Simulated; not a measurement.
**SnO: a Sn vacancy**

Aim: put a Sn vacancy into a supercell of SnO (P4/nmm host), relax it, and see where its spin, its levels and any extra charge sit.

Computed with an electronic-structure code (DFT PBE, scalar-relativistic, plane waves, PAW, unless a step's input says otherwise).

## 1. The structure to begin with

Symmetry: P4/nmm, No. 129, tetragonal system. The conventional cell has a = 3.799 Å, b = 3.799 Å, c = 4.841 Å, α = 90.00°, β = 90.00°, γ = 90.00°. Sn (site symmetry 4mm) is surrounded by 4 O at 2.22 Å. O (site symmetry -4m2) has 4 Sn at 2.22 Å in its first shell of neighbours.

Structure file:

```cif
data_structure
_symmetry_space_group_name_H-M 'P 1'
_symmetry_Int_Tables_number 1
_cell_length_a 10.7441
_cell_length_b 10.7441
_cell_length_c 12.3065
_cell_angle_alpha 115.882
_cell_angle_beta 115.882
_cell_angle_gamma 90.000
_cell_volume 1117.59
loop_
_atom_site_label
_atom_site_type_symbol
_atom_site_fract_x
_atom_site_fract_y
_atom_site_fract_z
_atom_site_occupancy
Sn1 Sn 0.93422 0.18422 0.61845 1
Sn2 Sn 0.93422 0.18422 0.11845 1
Sn3 Sn 0.68423 0.43423 0.61845 1
Sn4 Sn 0.93422 0.68422 0.11845 1
Sn5 Sn 0.43422 0.18422 0.61845 1
Sn6 Sn 0.68423 0.43423 0.11845 1
Sn7 Sn 0.93422 0.68422 0.61845 1
Sn8 Sn 0.43422 0.18422 0.11845 1
Sn9 Sn 0.68423 0.93422 0.11845 1
Sn10 Sn 0.18422 0.43423 0.61845 1
Sn11 Sn 0.43422 0.68422 0.11845 1
Sn12 Sn 0.68423 0.93422 0.61845 1
Sn13 Sn 0.18422 0.43423 0.11845 1
Sn14 Sn 0.43422 0.68422 0.61845 1
Sn15 Sn 0.18422 0.93422 0.11845 1
Sn16 Sn 0.18422 0.93422 0.61845 1
Sn17 Sn 0.81578 0.31577 0.38155 1
Sn18 Sn 0.56577 0.06578 0.38155 1
Sn19 Sn 0.81578 0.31577 0.88155 1
Sn20 Sn 0.56577 0.06578 0.88155 1
Sn21 Sn 0.81578 0.81578 0.88155 1
Sn22 Sn 0.31578 0.31577 0.38155 1
Sn23 Sn 0.56577 0.56578 0.88155 1
Sn24 Sn 0.81578 0.81578 0.38155 1
Sn25 Sn 0.06578 0.06578 0.38155 1
Sn26 Sn 0.31578 0.31577 0.88155 1
Sn27 Sn 0.56577 0.56578 0.38155 1
Sn28 Sn 0.06578 0.06578 0.88155 1
Sn29 Sn 0.31578 0.81578 0.88155 1
Sn30 Sn 0.06578 0.56578 0.88155 1
Sn31 Sn 0.31578 0.81578 0.38155 1
Sn32 Sn 0.06578 0.56578 0.38155 1
O1 O 0.00000 0.00000 0.00000 1
O2 O 0.00000 0.00000 0.50000 1
O3 O 0.00000 0.50000 0.50000 1
O4 O 0.50000 0.00000 0.00000 1
O5 O 0.75000 0.25000 0.50000 1
O6 O 0.00000 0.50000 0.00000 1
O7 O 0.50000 0.00000 0.50000 1
O8 O 0.75000 0.25000 0.00000 1
O9 O 0.50000 0.50000 0.50000 1
O10 O 0.75000 0.75000 0.00000 1
O11 O 0.25000 0.25000 0.50000 1
O12 O 0.50000 0.50000 0.00000 1
O13 O 0.75000 0.75000 0.50000 1
O14 O 0.25000 0.25000 0.00000 1
O15 O 0.25000 0.75000 0.00000 1
O16 O 0.25000 0.75000 0.50000 1
O17 O 0.75000 0.00000 0.00000 1
O18 O 0.00000 0.25000 0.50000 1
O19 O 0.75000 0.00000 0.50000 1
O20 O 0.00000 0.25000 0.00000 1
O21 O 0.75000 0.50000 0.50000 1
O22 O 0.00000 0.75000 0.00000 1
O23 O 0.25000 0.00000 0.00000 1
O24 O 0.50000 0.25000 0.50000 1
O25 O 0.75000 0.50000 0.00000 1
O26 O 0.00000 0.75000 0.50000 1
O27 O 0.25000 0.00000 0.50000 1
O28 O 0.50000 0.25000 0.00000 1
O29 O 0.25000 0.50000 0.50000 1
O30 O 0.50000 0.75000 0.00000 1
O31 O 0.25000 0.50000 0.00000 1
O32 O 0.50000 0.75000 0.50000 1
```

The runs take a perfect supercell of 64 atoms; the defect goes to fractional position (0.934, 0.184, 0.619).

## 2. The perfect supercell

input.yaml reads:

```yaml
crystal:
  lattice:
    - [-7.5972, -7.5972, 0.0]
    - [7.5972, -7.5972, 0.0]
    - [0.0, 7.5972, 9.6816]
  atoms:
    - { symbol: Sn, position: [0.934225, 0.184225, 0.61845] }
    - { symbol: Sn, position: [0.934225, 0.184225, 0.11845] }
    - { symbol: Sn, position: [0.684225, 0.434225, 0.61845] }
    - { symbol: Sn, position: [0.934225, 0.684225, 0.11845] }
    - { symbol: Sn, position: [0.434225, 0.184225, 0.61845] }
    - { symbol: Sn, position: [0.684225, 0.434225, 0.11845] }
    - { symbol: Sn, position: [0.934225, 0.684225, 0.61845] }
    - { symbol: Sn, position: [0.434225, 0.184225, 0.11845] }
    - { symbol: Sn, position: [0.684225, 0.934225, 0.11845] }
    - { symbol: Sn, position: [0.184225, 0.434225, 0.61845] }
    - { symbol: Sn, position: [0.434225, 0.684225, 0.11845] }
    - { symbol: Sn, position: [0.684225, 0.934225, 0.61845] }
    - { symbol: Sn, position: [0.184225, 0.434225, 0.11845] }
    - { symbol: Sn, position: [0.434225, 0.684225, 0.61845] }
    - { symbol: Sn, position: [0.184225, 0.934225, 0.11845] }
    - { symbol: Sn, position: [0.184225, 0.934225, 0.61845] }
    - { symbol: Sn, position: [0.815775, 0.315775, 0.38155] }
    - { symbol: Sn, position: [0.565775, 0.065775, 0.38155] }
    - { symbol: Sn, position: [0.815775, 0.315775, 0.88155] }
    - { symbol: Sn, position: [0.565775, 0.065775, 0.88155] }
    - { symbol: Sn, position: [0.815775, 0.815775, 0.88155] }
    - { symbol: Sn, position: [0.315775, 0.315775, 0.38155] }
    - { symbol: Sn, position: [0.565775, 0.565775, 0.88155] }
    - { symbol: Sn, position: [0.815775, 0.815775, 0.38155] }
    - { symbol: Sn, position: [0.065775, 0.065775, 0.38155] }
    - { symbol: Sn, position: [0.315775, 0.315775, 0.88155] }
    - { symbol: Sn, position: [0.565775, 0.565775, 0.38155] }
    - { symbol: Sn, position: [0.065775, 0.065775, 0.88155] }
    - { symbol: Sn, position: [0.315775, 0.815775, 0.88155] }
    - { symbol: Sn, position: [0.065775, 0.565775, 0.88155] }
    - { symbol: Sn, position: [0.315775, 0.815775, 0.38155] }
    - { symbol: Sn, position: [0.065775, 0.565775, 0.38155] }
    - { symbol: O, position: [0.0, 0.0, 0.0] }
    - { symbol: O, position: [0.0, 0.0, 0.5] }
    - { symbol: O, position: [0.0, 0.5, 0.5] }
    - { symbol: O, position: [0.5, 0.0, 0.0] }
    - { symbol: O, position: [0.75, 0.25, 0.5] }
    - { symbol: O, position: [0.0, 0.5, 0.0] }
    - { symbol: O, position: [0.5, 0.0, 0.5] }
    - { symbol: O, position: [0.75, 0.25, 0.0] }
    - { symbol: O, position: [0.5, 0.5, 0.5] }
    - { symbol: O, position: [0.75, 0.75, 0.0] }
    - { symbol: O, position: [0.25, 0.25, 0.5] }
    - { symbol: O, position: [0.5, 0.5, 0.0] }
    - { symbol: O, position: [0.75, 0.75, 0.5] }
    - { symbol: O, position: [0.25, 0.25, 0.0] }
    - { symbol: O, position: [0.25, 0.75, 0.0] }
    - { symbol: O, position: [0.25, 0.75, 0.5] }
    - { symbol: O, position: [0.75, 0.0, 0.0] }
    - { symbol: O, position: [0.0, 0.25, 0.5] }
    - { symbol: O, position: [0.75, 0.0, 0.5] }
    - { symbol: O, position: [0.0, 0.25, 0.0] }
    - { symbol: O, position: [0.75, 0.5, 0.5] }
    - { symbol: O, position: [0.0, 0.75, 0.0] }
    - { symbol: O, position: [0.25, 0.0, 0.0] }
    - { symbol: O, position: [0.5, 0.25, 0.5] }
    - { symbol: O, position: [0.75, 0.5, 0.0] }
    - { symbol: O, position: [0.0, 0.75, 0.5] }
    - { symbol: O, position: [0.25, 0.0, 0.5] }
    - { symbol: O, position: [0.5, 0.25, 0.0] }
    - { symbol: O, position: [0.25, 0.5, 0.5] }
    - { symbol: O, position: [0.5, 0.75, 0.0] }
    - { symbol: O, position: [0.25, 0.5, 0.0] }
    - { symbol: O, position: [0.5, 0.75, 0.5] }
basis:
  ecutwfc: 420
  fft_grid_basis: typed
kpoints:
  mp_grid: { grid: [1, 1, 1] }
hamiltonian:
  xc: pbe
  pseudopotentials: { kind: paw }
scf:
  occupations: { method: gaussian, width: 0.05 }
output:
  forces: true
  stress: false
  eigenvalues: true
  bader: false
  write_density: true
  volumetric_format: npy
```

Launch:

```bash
$ dft run input.yaml --threads 8 --pin off --max-ram 16384MiB --backend cpu --events-out ev --progress --plain --runs-dir out
```

Standard output (excerpt; [...] marks lines left out):

```text
Warning: RAYON_NUM_THREADS=8 ignored (pool sized by the plan → 8); use --threads N
[...]
Pseudopotentials: kind: paw
Pseudopotential: Sn, paw, valence charge 14, recommended cutoff 420 eV (normal), Sn.paw
Pseudopotential: O, paw, valence charge 6, recommended cutoff 420 eV (normal), O.paw
Functional definition: PBE
[...]
Crystal: 64 atoms, lattice volume = 1117.594 Å³
Basis set: ecut = 420 eV, 21881 PW (Γ), exchange–correlation on 144×144×180 points (8 copies of the dense FFT grid, shifted against one another)
Bands: 384, of which v1, the nominal top of the filled ones, is band 320 counted from 1 (319 counted from 0)
Symmetry: 256 space group operations
[...]
SCF converged after 7 iterations
Free energy (F): -210932.830137 eV
[...]
E sigma→0 (E₀):  -210932.804574 eV
Entropy (-TS):   -0.051125 eV (-0.799 meV/atom)
Fermi energy:    10.100790 eV
[...]
--- Forces (eV/Å), atoms counted from 1 ---
  atom   1  Sn     0.00000000     0.00000000     0.51936012
  atom   2  Sn     0.00000000    -0.00000000     0.51936012
  atom   3  Sn     0.00000000    -0.00000000     0.51936012
  atom   4  Sn     0.00000000    -0.00000000     0.51936012
  atom   5  Sn     0.00000000    -0.00000000     0.51936012
  atom   6  Sn     0.00000000    -0.00000000     0.51936012
  atom   7  Sn     0.00000000    -0.00000000     0.51936012
  atom   8  Sn    -0.00000000     0.00000000     0.51936012
[...]
--- Band table (eV) ---
[...]
```

It took 6.5 s on 8 threads of Arm Neoverse V1, shared host; peak memory 1.5 GiB.

## 3. Relaxing the defect cell

Atoms within 3.2 Å of the site are nudged at random by about 0.03 Å, and the nearest get small starting moments, so that symmetry and spin can break.

input.yaml: that of step 2 with these lines changed.

```diff
@@ -6,3 +6,2 @@
   atoms:
-    - { symbol: Sn, position: [0.934225, 0.184225, 0.61845] }
     - { symbol: Sn, position: [0.934225, 0.184225, 0.11845] }
@@ -39,6 +38,6 @@
     - { symbol: O, position: [0.0, 0.0, 0.0] }
-    - { symbol: O, position: [0.0, 0.0, 0.5] }
+    - { symbol: O, position: [0.0020620884, -0.0023001545, 0.5009404765], spin: 0.5 }
     - { symbol: O, position: [0.0, 0.5, 0.5] }
     - { symbol: O, position: [0.5, 0.0, 0.0] }
-    - { symbol: O, position: [0.75, 0.25, 0.5] }
+    - { symbol: O, position: [0.7554027501, 0.2488180771, 0.5030971044], spin: 0.5 }
     - { symbol: O, position: [0.0, 0.5, 0.0] }
@@ -55,4 +54,4 @@
     - { symbol: O, position: [0.75, 0.0, 0.0] }
-    - { symbol: O, position: [0.0, 0.25, 0.5] }
-    - { symbol: O, position: [0.75, 0.0, 0.5] }
+    - { symbol: O, position: [0.0045878102, 0.2514310897, 0.5030805911], spin: 0.5 }
+    - { symbol: O, position: [0.7487055824, -0.0047766702, 0.4968024889], spin: 0.5 }
     - { symbol: O, position: [0.0, 0.25, 0.0] }
@@ -70,2 +69,4 @@
     - { symbol: O, position: [0.5, 0.75, 0.5] }
+magnetization:
+  spin_polarized: true
 basis:
@@ -83,5 +84,10 @@
   stress: false
-  eigenvalues: true
+  eigenvalues: false
   bader: false
-  write_density: true
+  write_density: false
   volumetric_format: npy
+  populations: true
+relax:
+  adjacent_minimum: "off"
+  max_steps: 30
+  f_tol: 0.05
```

Launch:

```bash
$ dft run input.yaml --threads 8 --pin off --max-ram 16384MiB --backend cpu --events-out ev --progress --plain --runs-dir out
```

Standard output:

```text
settings of this run that can trade accuracy for cost: output.eigenvalues: false. Do not mix this run's numbers with those of runs without the same settings; the input reference describes each key
Warning: RAYON_NUM_THREADS=8 ignored (pool sized by the plan → 8); use --threads N
Engine: dft, aarch64-unknown-linux-gnu
[... 4 set-up lines as earlier in the session ...]
  parameter kappa = 0.804
  parameter beta = 0.06672455060314922
  exchange = pbe_x(kappa = kappa, mu = beta*pi^2/3)
  correlation = pbe_c(beta = beta)
Crystal: 63 atoms, lattice volume = 1117.594 Å³
Basis set: ecut = 420 eV, 21881 PW (Γ), exchange–correlation on 144×144×180 points (8 copies of the dense FFT grid, shifted against one another)
Bands: 377, of which v1, the nominal top of the filled ones, is band 313 counted from 1 (312 counted from 0)
Symmetry: 1 space group operations
Space group: P1 (ITA 1), of the structure as read, at distance tolerance 1.0e-4 Å
Magnetic group: BNS 1.1 (UNI 1), of the structure as read, at distance tolerance 1.0e-4 Å
k-points: 1
Non-local potential: Sn, projectors of the file, l = 0: 2, l = 1: 2, l = 2: 2, l = 3: 2
Non-local potential: O, projectors of the file, l = 0: 2, l = 1: 2, l = 2: 1
PAW form: soft (Blöchl's): semilocal exchange-correlation on the pseudo side does not see the compensation charge
PAW one-centre angular grid: Sn, 590 points (default); XC on 64 Gauss nodes
PAW one-centre angular grid: O, 110 points (default); XC on 64 Gauss nodes
Initial density: superposition of atomic densities (chi_scale 0.1, normalization cell, long waves kept (reshape's long-wave potential 0.34 eV rms))
Starting moments: Σ|m| = 2 μB on 4 of 63 sites
Initial wavefunctions: pseudopotential atomic-orbital guess
Functional: x = pbe(κ = 0.804, μ = 0.2195149727645171), c = pbe(β = 0.06672455060314922)
SCF iter   1: F=—  HF=-204914.896088 eV  |F-HF|=—  |Δ(HF+E_count)|=         —  Δρ=2.63e-2 (↑2.63e-2 ↓2.42e-2)  dr2=3.29e1  dr2_m=4.62e-1  M=0.000 μB ∫|m|=0.922 μB  β_m=0.30  ethr=3.10e-3  ⟨swp⟩=5.0  Hψ=3072  notcnv=0  defer=37
preconditioner: auto → Resta (q_TF=auto, 2.477 Å⁻¹)  ε∞=3.3  [insulator: Δε(μ)=0.431 eV  Ē_g=18.414 eV  σ=0.050 eV  W_gap=1.00  n_scr=286 (ndim 8)  ℏωp=27.8 eV  f_vac=0.013  D(μ)=0.00/eV (n_scr^D=0)  ε∞_Penn≈3.3]
spin=Collinear: Resta preconditioning applied to the charge; magnetization (m = ρ↑ − ρ↓) channel mixes plain (no charge-response kernel on spin).
SCF iter   2: F=—  HF=-204909.452824 eV  |F-HF|=—  |Δ(HF+E_count)|=    5.44e0  Δρ=1.70e-2 (↑1.66e-2 ↓1.70e-2)  dr2=1.37e1  dr2_m=3.07e-1  M=0.000 μB ∫|m|=0.646 μB  β_m=0.30  ethr=3.10e-3  ⟨swp⟩=2.0  Hψ=884  notcnv=0  defer=112
SCF iter   3: F=—  HF=-204906.357220 eV  |F-HF|=—  |Δ(HF+E_count)|=    3.10e0  Δρ=7.55e-3 (↑7.55e-3 ↓6.78e-3)  dr2=1.48e0  dr2_m=1.82e-1  M=0.000 μB ∫|m|=0.523 μB  β_m=0.30  ethr=2.19e-3  ⟨swp⟩=5.0  Hψ=2162  notcnv=0  defer=119
SCF iter   4: F=—  HF=-204906.284816 eV  |F-HF|=—  |Δ(HF+E_count)|=   7.24e-2  Δρ=4.66e-3 (↑4.51e-3 ↓4.66e-3)  dr2=3.57e-1  dr2_m=1.11e-1  M=0.000 μB ∫|m|=0.411 μB  β_m=0.30  ethr=2.36e-4  ⟨swp⟩=2.0  Hψ=894  notcnv=0  defer=120
SCF iter   5: F=—  HF=-204906.329227 eV  |F-HF|=—  |Δ(HF+E_count)|=   4.44e-2  Δρ=3.03e-3 (↑3.03e-3 ↓2.89e-3)  dr2=8.06e-2  dr2_m=6.71e-2  M=0.000 μB ∫|m|=0.333 μB  β_m=0.30  ethr=5.71e-5  ⟨swp⟩=2.5  Hψ=977  notcnv=0  defer=120
SCF iter   6: F=—  HF=-204906.380264 eV  |F-HF|=—  |Δ(HF+E_count)|=   5.10e-2  Δρ=2.09e-3 (↑2.09e-3 ↓2.06e-3)  dr2=9.04e-3  dr2_m=4.10e-2  M=0.000 μB ∫|m|=0.270 μB  β_m=0.30  ethr=1.29e-5  ⟨swp⟩=2.0  Hψ=1256  notcnv=0  defer=120
SCF iter   7: F=—  HF=-204906.394364 eV  |F-HF|=—  |Δ(HF+E_count)|=   1.41e-2  Δρ=1.64e-3 (↑1.55e-3 ↓1.64e-3)  dr2=2.18e-3  dr2_m=2.53e-2  M=0.000 μB ∫|m|=0.218 μB  β_m=0.30  ethr=1.44e-6  ⟨swp⟩=3.0  Hψ=1369  notcnv=0  defer=120
Mixer restart at iter 7: flushing history
[... 145 lines left out ...]
    - { symbol: O, position: [0.5013592696422386, 0.500561775852708, 0.5018230151523061] }
    - { symbol: O, position: [0.7537003900056335, 0.7531902821795152, 0.006915399101934328] }
    - { symbol: O, position: [0.2555624694012551, 0.25086710619814556, 0.5047354250497682] }
    - { symbol: O, position: [0.5004023182598952, 0.49994091807298424, 0.00015372889816912596] }
    - { symbol: O, position: [0.7540467515644829, 0.749133536701329, 0.504803171869611] }
    - { symbol: O, position: [0.245394763374079, 0.24545606013079996, -0.009176696182716666] }
    - { symbol: O, position: [0.25026271050595816, 0.7501103041803047, 0.00013518894709708084] }
    - { symbol: O, position: [0.25063520727620436, 0.7512220749468078, 0.5017218334270137] }
    - { symbol: O, position: [0.7537246836647341, 0.0034069568355778947, 0.00702030435724542] }
    - { symbol: O, position: [0.003868596386924328, 0.25346370221271797, 0.4866079412780186] }
    - { symbol: O, position: [0.73275687264916, -0.017615479228307, 0.4861996019124167] }
    - { symbol: O, position: [-0.004251889786331771, 0.2454535356552531, -0.009195476482470847] }
    - { symbol: O, position: [0.7538753812743813, 0.5051754550440914, 0.504744563997296] }
    - { symbol: O, position: [0.00017105490107853695, 0.7501081024729276, 0.00012238887082203042] }
    - { symbol: O, position: [0.25029087034831, -0.00021246675787216327, 0.00017253889546095332] }
    - { symbol: O, position: [0.4994868133468904, 0.25099751277724963, 0.5047597126285258] }
    - { symbol: O, position: [0.7500423064393589, 0.49993074189681047, 0.00013851514589757112] }
    - { symbol: O, position: [0.0011395359560492646, 0.7491373415545737, 0.5048318274058335] }
    - { symbol: O, position: [0.25556184249012037, 0.0038504343228278615, 0.5048263605956756] }
    - { symbol: O, position: [0.5004023473539331, 0.2498397160754172, 0.00015123116488824755] }
    - { symbol: O, position: [0.25056235159393797, 0.5004815097470255, 0.5018541738086905] }
    - { symbol: O, position: [0.5035288900255492, 0.7532072553220432, 0.006922089669802379] }
    - { symbol: O, position: [0.24533474483677487, 0.49504581890790855, -0.009281279779188112] }
    - { symbol: O, position: [0.5014772414401101, 0.7513587199812797, 0.5017970484315324] }
--- Löwdin populations: 63 sites ---
  site symbol       q [e]    m [muB]
     0     Sn     13.1643     0.0000
     1     Sn     13.1378    -0.0000
     2     Sn     13.1643     0.0000
     3     Sn     13.1535     0.0000
     4     Sn     13.1766    -0.0000
     5     Sn     13.1535     0.0000
     6     Sn     13.1644     0.0000
     7     Sn     13.1651     0.0000
     8     Sn     13.1377    -0.0000
     9     Sn     13.1643     0.0000
    10     Sn     13.1377    -0.0000
    11     Sn     13.1621    -0.0000
    12     Sn     13.1574    -0.0000
    13     Sn     13.1766    -0.0000
    14     Sn     13.1377    -0.0000
    15     Sn     13.1361     0.0000
    16     Sn     13.1360     0.0000
    17     Sn     13.1524    -0.0000
    18     Sn     13.1515     0.0000
    19     Sn     13.1515     0.0000
    20     Sn     13.1553     0.0000
    21     Sn     13.1515     0.0000
    22     Sn     13.1360     0.0000
    23     Sn     13.1360     0.0000
    24     Sn     13.1524    -0.0000
    25     Sn     13.1553     0.0000
    26     Sn     13.1524    -0.0000
    27     Sn     13.1515     0.0000
    28     Sn     13.1524    -0.0000
    29     Sn     13.1553     0.0000
    30     Sn     13.1553     0.0000
    31      O      6.7530     0.0000
    32      O      6.7710    -0.0000
    33      O      6.7507    -0.0000
    34      O      6.7487    -0.0000
    35      O      6.7709    -0.0000
    36      O      6.7520     0.0000
    37      O      6.7507    -0.0000
    38      O      6.7530     0.0000
    39      O      6.7520     0.0000
    40      O      6.7487    -0.0000
    41      O      6.7507    -0.0000
    42      O      6.7530    -0.0000
    43      O      6.7507    -0.0000
    44      O      6.7520     0.0000
    45      O      6.7530     0.0000
    46      O      6.7520     0.0000
    47      O      6.7487    -0.0000
    48      O      6.7709    -0.0000
    49      O      6.7709    -0.0000
    50      O      6.7520     0.0000
    51      O      6.7507    -0.0000
    52      O      6.7530     0.0000
    53      O      6.7530     0.0000
    54      O      6.7507    -0.0000
    55      O      6.7530     0.0000
    56      O      6.7507    -0.0000
    57      O      6.7507    -0.0000
    58      O      6.7530     0.0000
    59      O      6.7520     0.0000
    60      O      6.7487    -0.0000
    61      O      6.7520     0.0000
    62      O      6.7520     0.0000
  spilling = 0.003422 (of n_electrons = 626.000000)
settings of this run that can trade accuracy for cost: output.eigenvalues: false. Do not mix this run's numbers with those of runs without the same settings; the input reference describes each key
```

Wall time 70 s (8 threads of Arm Neoverse V1, shared host); peak memory 2.4 GiB.

```
step  energy from step 1 (eV)  largest force component (eV/Å)
   1                    0.000                           1.911
   2                   -1.261                           0.504
   3                   -1.384                           0.180
   4                   -1.420                           0.079
   5                   -1.430                           0.034
```

(Part 1 of 3 ends here.)
